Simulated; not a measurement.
**Si: a frozen normal mode**

The task, for Si: trace the energy along mode 4.

Computed with an electronic-structure code (DFT r2SCAN, scalar-relativistic, plane waves, PAW, unless a step's input says otherwise).

2 further runs of the same task are left out: 2 set aside as unsound or not needed. Runs told in other sessions of the task aren't counted.

## Step 1: Starting point

The structure is tetragonal, space group I4/mmm (No. 139). Conventional cell: a = 3.318 Å, b = 3.318 Å, c = 2.553 Å, α = 90.00°, β = 90.00°, γ = 90.00°. Si (site symmetry 4/mmm) has 10 Si at 2.55 to 2.67 Å in its first shell of neighbours.

As a file:

```xyz
2
Lattice="-1.6588 -1.6588 1.2763 -1.6588 1.6588 1.2763 -3.3177 0.0000 -2.5527" Properties=species:S:1:pos:R:3 pbc="T T T"
Si   -3.3177    0.0000    0.0000
Si    0.0000    0.0000    0.0000
```

It goes back to an entry of the Materials Project, which need not be the stable form.

It is built from the cell relaxed beforehand with the same method (14.05 Å³/atom).

## Step 2: Zero of energy

The cell is repeated 2 times, 2 atoms in all. The reference gives a free energy of -1276.8035 eV, pressure 0.10 GPa, largest force 0.000 eV/Å and gap on the mesh none (metal). It was computed beforehand with the settings of the runs below.

## Step 3: Setting up a frozen normal mode

Mode 4 of the phonon run on this cell, counted from the lowest, is frozen in: each atom moves by x times its row below, so x is the largest displacement.

```
atom      ux     uy      uz
 Si1  -0.929  0.000   0.370
 Si2   0.929  0.000  -0.370
```

## Step 4: Point x = -0.200 Å

Input file input.yaml:

```yaml
crystal:
  lattice:
    - [-1.6588457136, -1.6588457136, 1.276336932]
    - [-1.6588457136, 1.6588457136, 1.276336932]
    - [-3.3176914272, 0.0, -2.5526738641]
  atoms:
    - { symbol: Si, position: [0.4574994401, 0.4574994401, 0.4864990295] }
    - { symbol: Si, position: [0.0425005599, 0.0425005599, 0.0135009705] }
basis:
  ecutwfc: 500
kpoints:
  mp_grid: { grid: [24, 24, 16] }
hamiltonian:
  xc: r2scan
scf:
  occupations: { method: gaussian, width: 0.15 }
output:
  forces: true
  stress: true
  eigenvalues: true
  write_density: true
  write_potential: true
  elf: true
  volumetric_format: npy
```

Command:

```sh
$ dft run input.yaml --threads 2 --pin off --max-ram 5120MiB --backend cpu --events-out ev --progress --plain --runs-dir out
```

The log of the run, shortened:

```text
Warning: RAYON_NUM_THREADS=2 ignored (pool sized by the plan → 2); use --threads N
[...]
Pseudopotentials: kind: paw
Pseudopotential: Si, paw, valence charge 4, recommended cutoff 500 eV (meta_gga), Si.paw
Functional definition: r2SCAN
[...]
Crystal: 2 atoms, lattice volume = 28.097 Å³
Basis set: ecut = 500 eV, 695 PW (Γ), exchange–correlation on 80×80×128 points (64 copies of the dense FFT grid, shifted against one another)
Bands: 8, of which v1, the nominal top of the filled ones, is band 4 counted from 1 (3 counted from 0)
Symmetry: 4 space group operations
Space group: C2/m (ITA 12), of the structure as read, at distance tolerance 3.0e-5 Å
k-points: 2414 of 9216
[...]
SCF iter   1: F=—  HF=-1276.755327 eV  |F-HF|=—  |Δ(HF+E_count)|=         —  Δρ=5.85e-3  dr2=8.65e-3  dr2_τ=1.06e-2  ethr=1.77e-3  ⟨swp⟩=5.0  Hψ=157842  notcnv=0
[...]
SCF iter   6: F=-1276.781363 eV  HF=-1276.781363 eV  |F-HF|=3.52e-8  |Δ(HF+E_count)|=   1.46e-5  Δρ=1.46e-5  dr2=4.48e-8  dr2_τ=8.37e-10  ethr=1.25e-9  ⟨swp⟩=8.8  Hψ=156094  notcnv=0
[...]
SCF converged after 6 iterations
Free energy (F): -1276.781363 eV
[...]
E sigma→0 (E₀):  -1276.777333 eV
Entropy (-TS):   -0.008060 eV (-4.030 meV/atom)
Fermi energy:    11.114345 eV
[...]
--- Forces (eV/Å), atoms counted from 1 ---
  atom   1  Si    -0.09340571     0.00000000     0.00094545
  atom   2  Si     0.09340571    -0.00000000    -0.00094545
[...]
--- Stress (GPa, compression-positive) ---
        1.149011       0.000000       1.517018
        0.000000       1.374645      -0.000000
        1.517017      -0.000000       3.564755
  P = ⅓ Tr σ = 2.0295 GPa (20.295 kbar)
--- Band table (eV; the first three rows and the last of 2414) ---
  k-point 0: bands = ["-4.5333", "4.3226", "5.1552", "15.9801", "17.3291", "17.8476", "20.3731", "20.7666"]
[...]
```

Wall time 39 s (2 threads of Arm Neoverse V2, shared host); peak memory 1 GiB.

Axes a, b and c in the maps are those of this run's conventional cell (a, b, c = 4.186, 3.318, 4.186 Å).

Density in a lattice plane of the grid's cell (edges 4.19 and 4.19 Å, at 0.000 of the third edge), which holds Si.

Ten even steps from '0' (0.05 e/Å³) to '9' (0.45 e/Å³):
```
001367754332223334567752
224577654333333344567764
666776543334444445567776
887765444455555555566778
776544444567777665556677
555444456778887766555555
443334567766667776554444
333345677542246776544333
223345776310025776543332
223356775200036776433222
223457876311257765432222
223467897654577654322112
234568999887776543211112
345678999987654322111122
567889998876543211111234
678999987654322111122345
778899986543221111234567
545679876432221122345677
211367875432222223456775
000257765332222233467763
```
Columns run along the first of these edges and rows up along the second, over one cell in 24 and 20 even steps from the bottom left corner. Atoms in the plane (fractional): Si at (0.46, 0.51), Si at (0.04, 0.99).

ELF in the same plane.

Ten even steps from '0' (0.10) to '9' (0.77):
```
564235654211111234677643
322356543212222234567532
444565432223344334566654
666654322345555444456666
776543234567776654445667
554322345666666665444455
332223456544445666543344
221234565322323576543222
111245653246534677643211
011356653368635787532100
012457764334346886421000
013468876433467875310000
134678998766677653100000
346789999987765421000012
577899999877543100000134
788999998764321000012456
666789987643100000135677
433467886431000001357876
343346775421000012468864
686335665311000123578753
```
Columns run along the first of these edges and rows up along the second, over one cell in 24 and 20 even steps from the bottom left corner. Atoms in the plane (fractional): Si at (0.46, 0.51), Si at (0.04, 0.99).

Both are smooth fields of the valence electrons: close to the nuclei they are not physical.

Maxima of ELF outside the ion cores: 0.77 on the Si–Si line, 1.1 Å from Si.

## Step 5: At x = 0.150 Å

Input file input.yaml:

```yaml
crystal:
  lattice:
    - [-1.6588457136, -1.6588457136, 1.276336932]
    - [-1.6588457136, 1.6588457136, 1.276336932]
    - [-3.3176914272, 0.0, -2.5526738641]
  atoms:
    - { symbol: Si, position: [0.5318754199, 0.5318754199, 0.5101257278] }
    - { symbol: Si, position: [-0.0318754199, -0.0318754199, -0.0101257278] }
basis:
  ecutwfc: 500
kpoints:
  mp_grid: { grid: [24, 24, 16] }
hamiltonian:
  xc: r2scan
scf:
  occupations: { method: gaussian, width: 0.15 }
output:
  forces: true
  stress: true
  eigenvalues: true
```

Command:

```sh
$ dft run input.yaml --threads 2 --pin off --max-ram 5120MiB --backend cpu --events-out ev --progress --plain --runs-dir out
```

The log of the run, shortened:

```text
[...]
SCF converged after 6 iterations
Free energy (F): -1276.789840 eV
[...]
E sigma→0 (E₀):  -1276.785778 eV
Entropy (-TS):   -0.008124 eV (-4.062 meV/atom)
Fermi energy:    11.114071 eV
[...]
--- Forces (eV/Å), atoms counted from 1 ---
  atom   1  Si     0.08214073    -0.00000000    -0.01180538
  atom   2  Si    -0.08214073     0.00000000     0.01180538
[...]
--- Stress (GPa, compression-positive) ---
        0.624067       0.000000       0.877838
        0.000000       0.771690      -0.000000
        0.877837      -0.000000       2.200825
  P = ⅓ Tr σ = 1.1989 GPa (11.989 kbar)
--- Band table (eV; the first three rows and the last of 2414) ---
  k-point 0: bands = ["-4.5130", "4.3271", "5.1573", "16.0471", "17.3748", "17.8372", "20.5668", "20.6307"]
[...]
```

Wall time 30 s (2 threads of Arm Neoverse V2, shared host); peak memory 1 GiB.

## Step 6: At x = -0.100 Å

Edit input.yaml of step 5 so:

```diff
@@ -6,4 +6,4 @@
   atoms:
-    - { symbol: Si, position: [0.5318754199, 0.5318754199, 0.5101257278] }
-    - { symbol: Si, position: [-0.0318754199, -0.0318754199, -0.0101257278] }
+    - { symbol: Si, position: [0.4787497201, 0.4787497201, 0.4932495148] }
+    - { symbol: Si, position: [0.0212502799, 0.0212502799, 0.0067504852] }
 basis:
```

Command:

```sh
$ dft run input.yaml --threads 2 --pin off --max-ram 5120MiB --backend cpu --events-out ev --progress --plain --runs-dir out
```

The log of the run, shortened:

```text
[...]
SCF converged after 7 iterations
Free energy (F): -1276.797090 eV
[...]
E sigma→0 (E₀):  -1276.793101 eV
Entropy (-TS):   -0.007977 eV (-3.989 meV/atom)
Fermi energy:    11.118588 eV
[...]
--- Forces (eV/Å), atoms counted from 1 ---
  atom   1  Si    -0.06105525     0.00000000     0.01411519
  atom   2  Si     0.06105525    -0.00000000    -0.01411519
[...]
--- Stress (GPa, compression-positive) ---
        0.172280       0.000000       0.325016
        0.000000       0.297835      -0.000000
        0.325016      -0.000000       1.261073
  P = ⅓ Tr σ = 0.5771 GPa (5.771 kbar)
--- Band table (eV; the first three rows and the last of 2414) ---
  k-point 0: bands = ["-4.4979", "4.3318", "5.1582", "16.1001", "17.4073", "17.8269", "20.5266", "20.7472"]
[...]
```

Wall time 31 s (2 threads of Arm Neoverse V2, shared host); peak memory 1 GiB.

## Step 7: Point x = 0.050 Å

Edit input.yaml of step 6 so:

```diff
@@ -6,4 +6,4 @@
   atoms:
-    - { symbol: Si, position: [0.4787497201, 0.4787497201, 0.4932495148] }
-    - { symbol: Si, position: [0.0212502799, 0.0212502799, 0.0067504852] }
+    - { symbol: Si, position: [0.51062514, 0.51062514, 0.5033752426] }
+    - { symbol: Si, position: [-0.01062514, -0.01062514, -0.0033752426] }
 basis:
```

Command:

```sh
$ dft run input.yaml --threads 2 --pin off --max-ram 5120MiB --backend cpu --events-out ev --progress --plain --runs-dir out
```

The log of the run, shortened:

```text
Warning: RAYON_NUM_THREADS=2 ignored (pool sized by the plan → 2); use --threads N
[...]
[... 3 set-up lines as earlier in the session ...]
[...]
Crystal: 2 atoms, lattice volume = 28.097 Å³
Basis set: ecut = 500 eV, 695 PW (Γ), exchange–correlation on 80×80×128 points (64 copies of the dense FFT grid, shifted against one another)
Bands: 8, of which v1, the nominal top of the filled ones, is band 4 counted from 1 (3 counted from 0)
[... 2 set-up lines as earlier in the session ...]
k-points: 2414 of 9216
[...]
SCF iter   1: F=—  HF=-1276.775736 eV  |F-HF|=—  |Δ(HF+E_count)|=         —  Δρ=5.87e-3  dr2=9.06e-3  dr2_τ=9.86e-3  ethr=1.77e-3  ⟨swp⟩=5.1  Hψ=154236  notcnv=0
[...]
SCF iter   7: F=-1276.801849 eV  HF=-1276.801849 eV  |F-HF|=2.62e-8  |Δ(HF+E_count)|=   7.95e-7  Δρ=6.24e-6  dr2=1.06e-8  dr2_τ=8.59e-11  ethr=1.25e-9  ⟨swp⟩=6.5  Hψ=104912  notcnv=0
[...]
SCF converged after 7 iterations
Free energy (F): -1276.801849 eV
[...]
E sigma→0 (E₀):  -1276.797851 eV
Entropy (-TS):   -0.007997 eV (-3.999 meV/atom)
Fermi energy:    11.122935 eV
[...]
--- Forces (eV/Å), atoms counted from 1 ---
  atom   1  Si     0.03100027    -0.00000000    -0.01078073
  atom   2  Si    -0.03100027     0.00000000     0.01078073
[...]
--- Stress (GPa, compression-positive) ---
       -0.125401       0.000000      -0.063807
        0.000000       0.020748      -0.000000
       -0.063807      -0.000000       0.742136
  P = ⅓ Tr σ = 0.2125 GPa (2.125 kbar)
--- Band table (eV; the first three rows and the last of 2414) ---
  k-point 0: bands = ["-4.4884", "4.3353", "5.1586", "16.1341", "17.4268", "17.8198", "20.4612", "20.9131"]
[...]
```

It took 31 s on 2 threads of Arm Neoverse V2, shared host; peak memory 1 GiB.

## Step 8: x = 0.175 Å

Edit input.yaml of step 7 so:

```diff
@@ -6,4 +6,4 @@
   atoms:
-    - { symbol: Si, position: [0.51062514, 0.51062514, 0.5033752426] }
-    - { symbol: Si, position: [-0.01062514, -0.01062514, -0.0033752426] }
+    - { symbol: Si, position: [0.5371879899, 0.5371879899, 0.5118133492] }
+    - { symbol: Si, position: [-0.0371879899, -0.0371879899, -0.0118133492] }
 basis:
@@ -20 +20,5 @@
   eigenvalues: true
+  write_density: true
+  write_potential: true
+  elf: true
+  volumetric_format: npy
```

Command:

```sh
$ dft run input.yaml --threads 2 --pin off --max-ram 5120MiB --backend cpu --events-out ev --progress --plain --runs-dir out
```

The log of the run, shortened:

```text
Warning: RAYON_NUM_THREADS=2 ignored (pool sized by the plan → 2); use --threads N
[...]
[... 3 set-up lines as earlier in the session ...]
[...]
Crystal: 2 atoms, lattice volume = 28.097 Å³
Basis set: ecut = 500 eV, 695 PW (Γ), exchange–correlation on 80×80×128 points (64 copies of the dense FFT grid, shifted against one another)
Bands: 8, of which v1, the nominal top of the filled ones, is band 4 counted from 1 (3 counted from 0)
[... 2 set-up lines as earlier in the session ...]
k-points: 2414 of 9216
[...]
SCF iter   1: F=—  HF=-1276.759659 eV  |F-HF|=—  |Δ(HF+E_count)|=         —  Δρ=5.85e-3  dr2=8.73e-3  dr2_τ=1.04e-2  ethr=1.77e-3  ⟨swp⟩=5.0  Hψ=157547  notcnv=0
[...]
SCF iter   6: F=-1276.785681 eV  HF=-1276.785681 eV  |F-HF|=2.39e-8  |Δ(HF+E_count)|=   1.63e-5  Δρ=1.36e-5  dr2=3.89e-8  dr2_τ=6.99e-10  ethr=1.25e-9  ⟨swp⟩=8.8  Hψ=156063  notcnv=0
[...]
SCF converged after 6 iterations
Free energy (F): -1276.785681 eV
[...]
E sigma→0 (E₀):  -1276.781629 eV
Entropy (-TS):   -0.008106 eV (-4.053 meV/atom)
Fermi energy:    11.113730 eV
[...]
--- Forces (eV/Å), atoms counted from 1 ---
  atom   1  Si     0.08859328    -0.00000000    -0.00802222
  atom   2  Si    -0.08859328     0.00000000     0.00802222
[...]
--- Stress (GPa, compression-positive) ---
        0.870210       0.000000       1.186206
        0.000000       1.065334      -0.000000
        1.186205      -0.000000       2.843127
  P = ⅓ Tr σ = 1.5929 GPa (15.929 kbar)
--- Band table (eV; the first three rows and the last of 2414) ---
  k-point 0: bands = ["-4.5226", "4.3247", "5.1564", "16.0150", "17.3536", "17.8427", "20.4715", "20.6951"]
[...]
```

Wall time 39 s (2 threads of Arm Neoverse V2, shared host); peak memory 1 GiB.

Axes a, b and c in the maps are those of this run's conventional cell (a, b, c = 4.186, 3.318, 4.186 Å).

Density in a lattice plane of the grid's cell (edges 4.19 and 4.19 Å, at 0.000 of the third edge), which holds Si.

Ten even steps from '0' (0.05 e/Å³) to '9' (0.44 e/Å³):
```
247875432222223457886311
577754322112233467898654
776543211122234568999887
765332111223345678999988
543221112234567889998876
332211123356788999987654
222111234567778899986543
221122345777545689876433
222223457874211368875432
222234567752000257765332
223334578752001467754332
333445678764234677643333
444445667876667776543334
565555667788887765434445
777666566677776544444567
888776655556554443456778
667876654444443334567776
246787654433333334677643
025787543332223345776410
025776543222223356775200
```
Columns run along the first of these edges and rows up along the second, over one cell in 24 and 20 even steps from the bottom left corner. Atoms in the plane (fractional): Si at (0.54, 0.49), Si at (0.96, 0.01).

ELF in the same plane.

Values, 12 rows by 12 columns:
```
0.35 0.58 0.62 0.37 0.17 0.12 0.16 0.30 0.52 0.65 0.48 0.33
0.59 0.59 0.40 0.18 0.11 0.15 0.27 0.44 0.61 0.73 0.70 0.60
0.51 0.34 0.17 0.11 0.17 0.34 0.51 0.63 0.72 0.75 0.72 0.63
0.27 0.15 0.11 0.18 0.40 0.59 0.59 0.60 0.70 0.73 0.61 0.44
0.16 0.12 0.17 0.37 0.62 0.58 0.35 0.33 0.48 0.65 0.52 0.30
0.15 0.17 0.27 0.51 0.65 0.41 0.55 0.48 0.36 0.57 0.43 0.23
0.22 0.26 0.33 0.51 0.59 0.35 0.34 0.29 0.44 0.50 0.31 0.21
0.40 0.41 0.38 0.45 0.54 0.49 0.45 0.51 0.51 0.36 0.26 0.31
0.59 0.56 0.47 0.42 0.47 0.56 0.59 0.52 0.36 0.27 0.36 0.52
0.45 0.49 0.54 0.45 0.38 0.41 0.40 0.31 0.26 0.36 0.51 0.51
0.34 0.34 0.59 0.51 0.33 0.26 0.22 0.21 0.31 0.50 0.44 0.29
0.56 0.41 0.65 0.51 0.27 0.17 0.16 0.23 0.43 0.57 0.36 0.49
```
Columns run along the first of these edges and rows up along the second, over one cell in 12 and 12 even steps from the bottom left corner. Atoms in the plane (fractional): Si at (0.54, 0.49), Si at (0.96, 0.01).

Both are smooth fields of the valence electrons: close to the nuclei they are not physical.

Maxima of ELF outside the ion cores: 0.76 on the Si–Si line, 1.0 Å from Si.

## Step 9: Point x = 0.125 Å

Edit input.yaml of step 8 so:

```diff
@@ -6,4 +6,4 @@
   atoms:
-    - { symbol: Si, position: [0.5371879899, 0.5371879899, 0.5118133492] }
-    - { symbol: Si, position: [-0.0371879899, -0.0371879899, -0.0118133492] }
+    - { symbol: Si, position: [0.5265628499, 0.5265628499, 0.5084381065] }
+    - { symbol: Si, position: [-0.0265628499, -0.0265628499, -0.0084381065] }
 basis:
```

Command:

```sh
$ dft run input.yaml --threads 2 --pin off --max-ram 5120MiB --backend cpu --events-out ev --progress --plain --runs-dir out
```

The log of the run, shortened:

```text
[...]
SCF converged after 6 iterations
Free energy (F): -1276.793697 eV
[...]
E sigma→0 (E₀):  -1276.789658 eV
Entropy (-TS):   -0.008079 eV (-4.039 meV/atom)
Fermi energy:    11.116046 eV
[...]
--- Forces (eV/Å), atoms counted from 1 ---
  atom   1  Si     0.07326891    -0.00000000    -0.01370408
  atom   2  Si    -0.07326891     0.00000000     0.01370408
[...]
--- Stress (GPa, compression-positive) ---
        0.384901       0.000000       0.589618
        0.000000       0.514043      -0.000000
        0.589618      -0.000000       1.672720
  P = ⅓ Tr σ = 0.8572 GPa (8.572 kbar)
--- Band table (eV; the first three rows and the last of 2414) ---
  k-point 0: bands = ["-4.5048", "4.3295", "5.1579", "16.0756", "17.3926", "17.8318", "20.5742", "20.6587"]
[...]
```

It took 39 s on 2 threads of Arm Neoverse V2, shared host; peak memory 1 GiB.

The maps below are laid out on this run's own conventional cell (a, b, c = 4.186, 3.318, 4.186 Å).

Density in a lattice plane of the grid's cell (edges 4.19 and 4.19 Å, at 0.000 of the third edge), which holds Si.

Ten even steps from ' ' (0.04 e/Å³) to '@' (0.43 e/Å³):
```
..==**%%##**==----::::::::::--==++##%%%%##==::..
++**%%##**++--::::::::::::--====**##%%@@%%**++==
##%%##**==--::::::::::::--====++**%%@@@@@@@@%%##
##**++==--::::::::::::--==++****##%%@@@@@@@@@@%%
**++==--::::::::::--==++****##%%@@@@@@@@@@%%##**
==--::::::::::::--==++**##%%@@@@@@@@@@%%##****++
--::::::::::::--==**##%%####%%@@@@@@@@%%**++====
::::::::::::--++**##%%**++==++**%%@@%%##**====--
::::::::----==**##%%**==....::==##%%%%##++==--::
::::::----==++##%%##++::    ..--**%%##**==----::
::------==++**##%%##==::    ::++####**++==----::
------====++**##%%##++==----++######++==--------
======++++****##%%%%####**########++==--------==
++************####%%%%%%%%%%##**++====----====++
##########******############**++==------==++**##
%%%%%%%%####************++++====----====++**##%%
**####%%%%##****++++========--------==++########
--==++##%%##**++====--------------==++######++--
  ::==##%%##**++==------::::----==++**####++::  
  ::++##%%##++==----::::::::----==**##%%**--..  
```
Columns run along the first of these edges and rows up along the second, over one cell in 24 and 20 even steps from the bottom left corner. Atoms in the plane (fractional): Si at (0.53, 0.49), Si at (0.97, 0.01).

ELF in the same plane.

Ten even steps from '0' (0.12) to '9' (0.72):
```
435787531000012357875334
357876310000113468886433
678753100001234678998766
876531000013456789999988
654210001245678899999887
431000013567888999998765
210000135787666789987643
000001367875333468886431
000013578753453357875321
000124688644884346764210
011235787533653356653110
122345677532333566532111
344445677654456665321122
566555567777777653212245
777765556777776532123567
777776555566554221235677
445677654444322112356665
323577654322111123566533
633578753211001135665335
844688642100001246764359
```
Columns run along the first of these edges and rows up along the second, over one cell in 24 and 20 even steps from the bottom left corner. Atoms in the plane (fractional): Si at (0.53, 0.49), Si at (0.97, 0.01).

Both are smooth fields of the valence electrons: close to the nuclei they are not physical.

Outside the cores ELF peaks at 0.75 on the Si–Si line, 1.0 Å from Si.

(Part 1 of 2 ends here.)
